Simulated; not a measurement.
# CH₂B₂F₂: one molecule under many settings

Aim: run CH₂B₂F₂ under a spread of inputs, and see what each costs and gives.

The runs use an electronic-structure code, Gaussian basis; the settings change from run to run.

**1. The relaxed structure**

An earlier PBE0-D4 in a triple-zeta def2 set relaxation fixed the geometry.

SMILES `FB1CB1F`, 7 atoms, charge 0, spin multiplicity 1.

Atoms are counted from 1 here; the program's logs count them from 0.

Bond lengths: F1–B2 1.306 Å, B2–C3 1.611 Å, B2–B4 1.587 Å, C3–B4 1.510 Å, C3–H6 1.088 Å, C3–H7 1.114 Å, B4–F5 1.317 Å. Angles: F1–B2–C3 132.8°, F1–B2–B4 169.6°, C3–B2–B4 56.3°, B2–C3–B4 61.0°, B2–C3–H6 147.8°, B2–C3–H7 78.4°, B4–C3–H6 133.3°, B4–C3–H7 113.8°, H6–C3–H7 109.3°, B2–B4–C3 62.6°, B2–B4–F5 150.8°, C3–B4–F5 134.7°.

**2. B3LYP5/cc-pVTZ**

Set apart from the defaults: atoms shaken by 0.15 Å, a grid of angular degree 23.

in.yaml

```yaml
crystal:
  periodic: [false, false, false]
  atoms:
    - {symbol: F, position_ang: [-0.768350, -2.162657, 0.621242]}
    - {symbol: B, position_ang: [-0.731960, -0.692371, -0.143288]}
    - {symbol: C, position_ang: [0.625035, 0.335619, 0.095408]}
    - {symbol: B, position_ang: [-0.289028, 0.438190, -0.608206]}
    - {symbol: F, position_ang: [-1.113806, 1.411523, -1.271186]}
    - {symbol: H, position_ang: [0.851198, 1.043202, 1.386869]}
    - {symbol: H, position_ang: [1.209574, -0.645026, 0.155668]}
basis:
  gaussian: {orbitals: cc-pVTZ, final_grid: {core_spheres: 8, valence_spheres: 7, degree: 23}}
hamiltonian: {xc: {name: B3LYP5}}
output: {forces: true}
```

Launch:

```sh
dft run in.yaml --threads 2 --pin off --events-out ev --progress --plain --max-ram 4352MiB
```

Output:

```text
Functional definition: B3LYP5
  name "B3LYP5"
  cite "Stephens, Devlin, Chabalowski & Frisch, J. Phys. Chem. 98, 11623 (1994) doi:10.1021/j100096a001"
  cite "Becke, Phys. Rev. A 38, 3098 (1988) doi:10.1103/PhysRevA.38.3098"
  cite "Lee, Yang & Parr, Phys. Rev. B 37, 785 (1988) doi:10.1103/PhysRevB.37.785"
  cite "Vosko, Wilk & Nusair, Can. J. Phys. 58, 1200 (1980) doi:10.1139/p80-159"
  parameter a0 = 0.2
  parameter ax = 0.72
  parameter ac = 0.81
  exchange = (1 - a0 - ax)*slater_x + ax*b88_x + a0*exact_x
  correlation = (1 - ac)*vwn5_c + ac*lyp_c
1000 factors; their error is unknown
mean field evaluation 1: about -7835.4679 eV, gradient 7.5e1 eV
mean field evaluation 2: about -7816.5091 eV, gradient 1.1e2 eV
mean field evaluation 4: about -7847.6092 eV, gradient 1.2e1 eV
mean field evaluation 8: about -7847.9140 eV, gradient 2.6e-1 eV
mean field evaluation 16: about -7847.9000 eV, gradient 7.7e-4 eV
mean field -7847.90004781 eV, -288.4050072592 hartree, gradient 2.3e-5 eV, S^2 0.000000; 0 other end points of the search recorded, 0 dependent functions left out
the calculation of the forces begins
reference -7847.90025052 eV, -288.4050147087 hartree; 18, 18 occupied and 160, 160 virtual orbitals, 1000 factors
Total energy: -7847.90025052 eV, -288.4050147087 hartree
Atom 0 at    -0.768350    -2.162657     0.621242 Å, force    -0.197496     5.590779    -2.775332 eV/Å
Atom 1 at    -0.731960    -0.692371    -0.143288 Å, force    -2.019927   -17.386639     7.534578 eV/Å
Atom 2 at     0.625035     0.335619     0.095408 Å, force    18.053019    -2.869902    18.436405 eV/Å
Atom 3 at    -0.289028     0.438190    -0.608206 Å, force   -16.587144    15.333211   -21.147800 eV/Å
Atom 4 at    -1.113806     1.411523    -1.271186 Å, force     1.380224    -0.390590     1.380406 eV/Å
Atom 5 at     0.851198     1.043202     1.386869 Å, force    -0.064790    -1.549570    -4.119981 eV/Å
Atom 6 at     1.209574    -0.645026     0.155668 Å, force    -0.563886     1.272710     0.691724 eV/Å
Dipole moment:     0.376239    -0.000993     0.359840 e Å
```

Run time: 4.1 s. Hardware: 2 threads of Arm Neoverse N1, shared host.

Largest force 30.943 eV/Å, dipole 2.50 D.

**3. B2GP-PLYP/def2-TZVPP**

This run has coordinates scaled by 1.25, high accuracy.

in.yaml

```yaml
crystal:
  periodic: [false, false, false]
  atoms:
    - {symbol: F, position_ang: [-0.791571, -2.618503, 0.456035]}
    - {symbol: B, position_ang: [-0.621388, -1.076467, -0.051807]}
    - {symbol: C, position_ang: [0.651201, 0.399825, 0.455734]}
    - {symbol: B, position_ang: [-0.542030, 0.675033, -0.980587]}
    - {symbol: F, position_ang: [-1.286397, 1.991134, -1.630342]}
    - {symbol: H, position_ang: [1.142165, 1.211843, 1.430536]}
    - {symbol: H, position_ang: [1.524397, -0.667864, 0.263308]}
basis:
  gaussian: {orbitals: def2-TZVPP}
hamiltonian: {xc: {name: B2GP-PLYP}}
accuracy: high
```

Launched as before.

Output:

```text
Functional definition: B2GP-PLYP
  name "B2GP-PLYP"
  cite "Karton, Tarnopolsky, Lamère, Schatz & Martin, J. Phys. Chem. A 112, 12868 (2008) doi:10.1021/jp801805p"
  cite "Becke, Phys. Rev. A 38, 3098 (1988) doi:10.1103/PhysRevA.38.3098"
  cite "Lee, Yang & Parr, Phys. Rev. B 37, 785 (1988) doi:10.1103/PhysRevB.37.785"
  parameter a = 0.65
  parameter c = 0.36
  exchange = (1 - a)*b88_x + a*exact_x
  correlation = (1 - c)*lyp_c + c*(mp2_os + mp2_ss)
3093 factors; integrals over basis functions are off by at most 1.1e-8 eV
mean field evaluation 1: about -7830.7693 eV, gradient 4.7e1 eV
mean field evaluation 2: about -7830.8273 eV, gradient 4.7e1 eV
mean field evaluation 4: about -7835.6230 eV, gradient 3.6e0 eV
mean field evaluation 8: about -7835.7455 eV, gradient 1.0e0 eV
mean field evaluation 16: about -7835.7538 eV, gradient 3.9e-3 eV
mean field evaluation 32: about -7835.7538 eV, gradient 4.1e-8 eV
mean field -7835.75376369 eV, -287.9586395509 hartree, gradient 4.1e-8 eV, S^2 0.000000; 0 other end points of the search recorded, 0 dependent functions left out
5 core orbitals not correlated: weight in the atoms' cores, before any rotation towards them, 1.000 or more for the frozen orbitals, at most 0.000 for the correlated occupied ones
reference -7835.75378339 eV, -287.9586402749 hartree; 13, 13 occupied and 165, 165 virtual orbitals, 3093 factors
second order -28.41591699 eV of doubles, -0.00000000 eV of singles
Total energy: -7845.98351351 eV, -288.3345759227 hartree
```

Run time: 27 s. Hardware: 2 threads of Arm Neoverse N1, shared host; peak memory 0.8 GiB.

**4. PBE-QIDH/aug-cc-pVDZ**

Options: atoms shaken by 0.03 Å, finite nuclei, a point charge of 1.00 e beside it.

in.yaml

```yaml
crystal:
  periodic: [false, false, false]
  atoms:
    - {symbol: F, position_ang: [-0.651232, -2.105956, 0.311595]}
    - {symbol: B, position_ang: [-0.511817, -0.925316, -0.038369]}
    - {symbol: C, position_ang: [0.547711, 0.341209, 0.464752]}
    - {symbol: B, position_ang: [-0.419367, 0.494012, -0.715798]}
    - {symbol: F, position_ang: [-0.989941, 1.517186, -1.299154]}
    - {symbol: H, position_ang: [0.916413, 0.958034, 1.160863]}
    - {symbol: H, position_ang: [1.240955, -0.533123, 0.232851]}
basis:
  gaussian: {orbitals: aug-cc-pVDZ, nuclear_model: gaussian, point_charges: [{charge: 1.00, position_ang: [5.044, 0.130, -0.555]}]}
hamiltonian: {xc: {name: PBE-QIDH}}
```

The command is unchanged.

Output:

```text
Functional definition: PBE-QIDH
  name "PBE-QIDH"
  cite "Brémond, Sancho-García, Pérez-Jiménez & Adamo, J. Chem. Phys. 141, 031101 (2014) doi:10.1063/1.4890314"
  cite "Perdew, Burke & Ernzerhof, Phys. Rev. Lett. 77, 3865 (1996) doi:10.1103/PhysRevLett.77.3865"
  parameter a = 3^(-1/3)
  parameter c = 1/3
  exchange = (1 - a)*pbe_x + a*exact_x
  correlation = (1 - c)*pbe_c + c*(mp2_os + mp2_ss)
1281 factors; integrals over basis functions are off by at most 5.7e-4 eV
mean field evaluation 1: about -7834.2723 eV, gradient 4.4e1 eV
mean field evaluation 2: about -7834.3605 eV, gradient 4.4e1 eV
mean field evaluation 4: about -7838.6737 eV, gradient 2.9e0 eV
mean field evaluation 8: about -7838.7116 eV, gradient 2.0e-1 eV
mean field evaluation 16: about -7838.7119 eV, gradient 6.1e-4 eV
mean field -7838.71186644 eV, -288.0673478220 hartree, gradient 4.8e-6 eV, S^2 0.000000; 0 other end points of the search recorded, 0 dependent functions left out
5 core orbitals not correlated: weight in the atoms' cores, before any rotation towards them, 1.000 or more for the frozen orbitals, at most 0.000 for the correlated occupied ones
reference -7838.71188736 eV, -288.0673485906 hartree; 13, 13 occupied and 115, 115 virtual orbitals, 1281 factors
second order -21.45119327 eV of doubles, -0.00000000 eV of singles
Total energy: -7845.86228511 eV, -288.3301208615 hartree
```

Wall time 7 s (2 threads of Arm Neoverse N1, shared host).

**5. B2GP-PLYP/cc-pVTZ**

in.yaml

```yaml
crystal:
  periodic: [false, false, false]
  atoms:
    - {symbol: F, position_ang: [-0.633257, -2.094803, 0.364828]}
    - {symbol: B, position_ang: [-0.497111, -0.861174, -0.041446]}
    - {symbol: C, position_ang: [0.520961, 0.319860, 0.364587]}
    - {symbol: B, position_ang: [-0.433624, 0.540027, -0.784470]}
    - {symbol: F, position_ang: [-1.029117, 1.592907, -1.304274]}
    - {symbol: H, position_ang: [0.913732, 0.969475, 1.144429]}
    - {symbol: H, position_ang: [1.219518, -0.534292, 0.210646]}
basis:
  gaussian: {orbitals: cc-pVTZ}
hamiltonian: {xc: {name: B2GP-PLYP}}
```

The command is unchanged.

Output:

```text
Functional definition: B2GP-PLYP
  name "B2GP-PLYP"
  cite "Karton, Tarnopolsky, Lamère, Schatz & Martin, J. Phys. Chem. A 112, 12868 (2008) doi:10.1021/jp801805p"
  cite "Becke, Phys. Rev. A 38, 3098 (1988) doi:10.1103/PhysRevA.38.3098"
  cite "Lee, Yang & Parr, Phys. Rev. B 37, 785 (1988) doi:10.1103/PhysRevB.37.785"
  parameter a = 0.65
  parameter c = 0.36
  exchange = (1 - a)*b88_x + a*exact_x
  correlation = (1 - c)*lyp_c + c*(mp2_os + mp2_ss)
1063 factors; integrals over basis functions are off by at most 1.1e-3 eV
mean field evaluation 1: about -7839.5647 eV, gradient 4.4e1 eV
mean field evaluation 2: about -7839.7301 eV, gradient 4.4e1 eV
mean field evaluation 4: about -7843.4335 eV, gradient 3.1e0 eV
mean field evaluation 8: about -7843.4682 eV, gradient 1.2e-1 eV
mean field evaluation 16: about -7843.4683 eV, gradient 2.0e-4 eV
mean field -7843.46830812 eV, -288.2421438297 hartree, gradient 5.4e-6 eV, S^2 0.000000; 0 other end points of the search recorded, 0 dependent functions left out
5 core orbitals not correlated: weight in the atoms' cores, before any rotation towards them, 1.000 or more for the frozen orbitals, at most 0.000 for the correlated occupied ones
reference -7843.46841113 eV, -288.2421476152 hartree; 13, 13 occupied and 160, 160 virtual orbitals, 1063 factors
second order -26.42842194 eV of doubles, -0.00000000 eV of singles
Total energy: -7852.98264303 eV, -288.5917891886 hartree
```

Run time: 7 s. Hardware: 2 threads of Arm Neoverse N1, shared host.

**6. wB97M-V/def2-TZVP**

This run has atoms shaken by 0.08 Å.

in.yaml

```yaml
crystal:
  periodic: [false, false, false]
  atoms:
    - {symbol: F, position_ang: [-0.552567, -2.096123, 0.352010]}
    - {symbol: B, position_ang: [-0.441399, -0.797964, -0.059500]}
    - {symbol: C, position_ang: [0.626113, 0.360186, 0.401917]}
    - {symbol: B, position_ang: [-0.400068, 0.573249, -0.769525]}
    - {symbol: F, position_ang: [-1.012519, 1.579746, -1.175270]}
    - {symbol: H, position_ang: [0.887675, 0.986242, 1.249316]}
    - {symbol: H, position_ang: [1.309852, -0.521764, 0.218728]}
basis:
  gaussian: {orbitals: def2-TZVP}
hamiltonian: {xc: {name: wB97M-V}}
output: {forces: true}
```

The command is unchanged.

Output:

```text
Functional definition: wB97M-V
  name "wB97M-V"
  cite "Mardirossian & Head-Gordon, J. Chem. Phys. 144, 214110 (2016) doi:10.1063/1.4952647"
  cite "Becke, J. Chem. Phys. 107, 8554 (1997) doi:10.1063/1.475007"
  cite "Vydrov & Van Voorhis, J. Chem. Phys. 133, 244103 (2010) doi:10.1063/1.3521275"
  # Of w^i u^j: cxij and so on, Table III.
  parameter omega = 0.3/bohr
  parameter cx = 0.15
  parameter cx01 = 1.007
  parameter cx10 = 0.259
  parameter css00 = 0.443
  parameter css04 = -1.437
  parameter css10 = -4.535
  parameter css20 = -3.390
  parameter css43 = 4.278
  parameter cos00 = 1.000
  parameter cos10 = 1.358
  parameter cos20 = 2.924
  parameter cos21 = -8.812
  parameter cos60 = -1.390
  parameter cos61 = 9.142
  parameter b = 6.0
  parameter c = 0.01
  gx(w, u) = 1 - cx + cx01*u + cx10*w
  gss(w, u) = css00 + css04*u^4 + css10*w + css20*w^2 + css43*w^4*u^3
  gos(w, u) = cos00 + cos10*w + (cos20 + cos21*u)*w^2 + (cos60 + cos61*u)*w^6
  exchange = spin_sum(e_x_unif_sr(omega)*gx(b97_w, b97_u_x)) + cx*exact_x_sr(omega) + exact_x_lr(omega)
  correlation = spin_sum(e_c_pw_mod_same_spin*gss(b97_w, b97_u_same))
      + integral(e_c_pw_mod_opposite_spin*gos(b97_w_opposite, b97_u_opposite)) + vv10(b, c)
918 factors; their error is unknown
227 factors; integrals over basis functions are off by at most 6.7e-6 eV
mean field evaluation 1: about -7852.7117 eV, gradient 4.8e1 eV
mean field evaluation 2: about -7854.2389 eV, gradient 4.2e1 eV
mean field evaluation 4: about -7857.2301 eV, gradient 2.3e0 eV
mean field evaluation 8: about -7857.2456 eV, gradient 5.3e-2 eV
mean field evaluation 16: about -7857.2477 eV, gradient 5.6e-3 eV
mean field -7857.24774600 eV, -288.7485288315 hartree, gradient 7.1e-5 eV, S^2 0.000000; 0 other end points of the search recorded, 0 dependent functions left out
the calculation of the forces begins
reference -7857.24779408 eV, -288.7485305986 hartree; 18, 18 occupied and 149, 149 virtual orbitals, 918 factors
Total energy: -7857.24779408 eV, -288.7485305986 hartree
Atom 0 at    -0.552567    -2.096123     0.352010 Å, force     0.129626     1.930196    -0.683041 eV/Å
Atom 1 at    -0.441399    -0.797964    -0.059500 Å, force     0.329533    -2.728907     1.380099 eV/Å
Atom 2 at     0.626113     0.360186     0.401917 Å, force    -1.207074    -0.937683    -1.208227 eV/Å
Atom 3 at    -0.400068     0.573249    -0.769525 Å, force     2.632953    -2.082142     1.843240 eV/Å
Atom 4 at    -1.012519     1.579746    -1.175270 Å, force    -1.946468     3.284389    -1.486808 eV/Å
Atom 5 at     0.887675     0.986242     1.249316 Å, force     0.228880    -0.047480    -0.164017 eV/Å
Atom 6 at     1.309852    -0.521764     0.218728 Å, force    -0.167449     0.581627     0.318754 eV/Å
Dipole moment:     0.186516     0.080279     0.118196 e Å
```

It took 16 s on 2 threads of Arm Neoverse N1, shared host; peak memory 0.4 GiB.

Largest force 4.097 eV/Å, dipole 1.13 D.

(Continued in part 2 of 2.)
